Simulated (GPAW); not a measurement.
Write an ASE script for GPAW 26.7.0 that does the following.

| Property | Result |
| --- | --- |
| Task | magnons |
| Functional | LDA |
| Potentials or basis | the program's PAW data sets (release 1.2.1) made for this functional |
| Cutoff | 450 eV |
| Basis | pw |
| k mesh | 8 × 8 × 8 |
| Occupations | fermi-dirac, width 0.05 eV |
| Spin | collinear spin, ferromagnetic start |
| Starting moments | [3.0, 5.0] μB |
| Lines | 2 |
| Response ecut | 150 eV |
| Maxiter | 150 |
| Response k mesh | 8 × 8 × 8 |
| Response bands | 30 |
| Sites | [0, 1] |
| Site radius | 1.158 |

Crystal: MnCo.

```xyz
2
Lattice="2.8150 0.0000 0.0000 0.0000 2.8150 0.0000 0.0000 0.0000 2.8150" Properties=species:S:1:pos:R:3 pbc="T T T"
Co    1.4075    1.4075    1.4075
Mn    0.0000    0.0000    0.0000
```

The cell comes from a database or a generator and needn't be the stable form of this composition.

The input as run:

run.py

```python
import numpy as np
from ase import Atoms
from ase.dft.bandgap import bandgap
from ase.io import write
from gpaw import GPAW, PW
from gpaw.response import ResponseContext, ResponseGroundStateAdapter
from gpaw.response.chiks import ChiKSCalculator
from gpaw.response.heisenberg import calculate_fm_magnon_energies
from gpaw.response.localft import LocalFTCalculator
from gpaw.response.mft import IsotropicExchangeCalculator
from gpaw.response.site_kernels import SphericalSiteKernels

atoms = Atoms(['Co', 'Mn'],
              cell=[[2.8150331101, 0.0, 0.0],
                    [0.0, 2.8150331101, 0.0],
                    [0.0, 0.0, 2.8150331101]],
              scaled_positions=[[0.5, 0.5, 0.5],
                                [0.0, 0.0, 0.0]],
              pbc=True)
atoms.set_initial_magnetic_moments([3.0, 5.0])

calc = GPAW(mode=PW(450),
            xc='LDA',
            kpts={'size': (8, 8, 8), 'gamma': True},
            occupations={'name': 'fermi-dirac', 'width': 0.05},
            nbands=24,
            convergence={'density': 0.0001},
            maxiter=150,
            txt='gpaw.txt')
atoms.calc = calc
energy = atoms.get_potential_energy()
calc.write('gs.gpw')
write('result.traj', atoms)
print(f'Energy: {energy:.6f} eV')
print('Moments:', calc.get_magnetic_moments().round(3))
print('Fermi level:', round(calc.get_fermi_level(), 4), 'eV')
print(f'Gap: {bandgap(calc)[0]:.4f} eV, direct: {bandgap(calc, direct=True)[0]:.4f} eV')

dense = calc.fixed_density(kpts={'size': (8, 8, 8), 'gamma': True},
                           nbands=36, convergence={'bands': 30, 'eigenstates': 1e-12},
                           update_fermi_level=True, maxiter=300, txt='dense.txt')
dense.write('dense.gpw', mode='all')

sites = [0, 1]
moments = calc.get_magnetic_moments()[sites]
q_qc = np.array([[0.0, 0.0, 0.0], [0.125, 0.0, 0.0], [0.25, 0.0, 0.0], [0.5, 0.0, 0.0], [0.125, 0.125, 0.0], [0.25, 0.25, 0.0], [0.5, 0.5, 0.0]])
gs = ResponseGroundStateAdapter.from_gpw_file('dense.gpw')
context = ResponseContext(txt='mft.txt')
chiks = ChiKSCalculator(gs, context, ecut=150, nbands=30, gammacentered=True)
exchange = IsotropicExchangeCalculator(chiks, LocalFTCalculator.from_rshe_parameters(gs, context))
kernels = SphericalSiteKernels(atoms.positions[sites], [[1.158] * len(sites)])
J_qab = np.array([exchange(q_c, kernels)[..., 0] for q_c in q_qc])
E_qn = calculate_fm_magnon_energies(J_qab, q_qc, moments)
np.savetxt('exchange.dat', np.c_[q_qc, 1000 * J_qab.real.reshape((len(q_qc), -1))], fmt='%.4f')
np.savetxt('magnons.dat', np.c_[q_qc, 1000 * E_qn.real], fmt='%.4f')
for q_c, E_n in zip(q_qc, E_qn):
    print(q_c.round(4), 'magnon energies (meV):', (1000 * E_n.real).round(2))
```

Potentials or basis: the program's PAW data sets (release 1.2.1) made for this functional, pw.

Run with:

```console
$ OMP_NUM_THREADS=1 python run.py
```

Results of the run:

```json
{
 "Band gap on the k mesh": "none (metal or under the smearing width)",
 "Net moment": "3.93 μB per cell",
 "Site moments": "Co +1.29; Mn +2.57 μB"
}
```

Caveat: the number of bands moves the energies at small q by some ten meV; the exchange constants hang on this mesh and on the site radius; magnon energies are noisy on this mesh.

Wall time 3.4 min on 1 thread of Arm Neoverse V1 (shared host), peak memory 0.3 GiB.
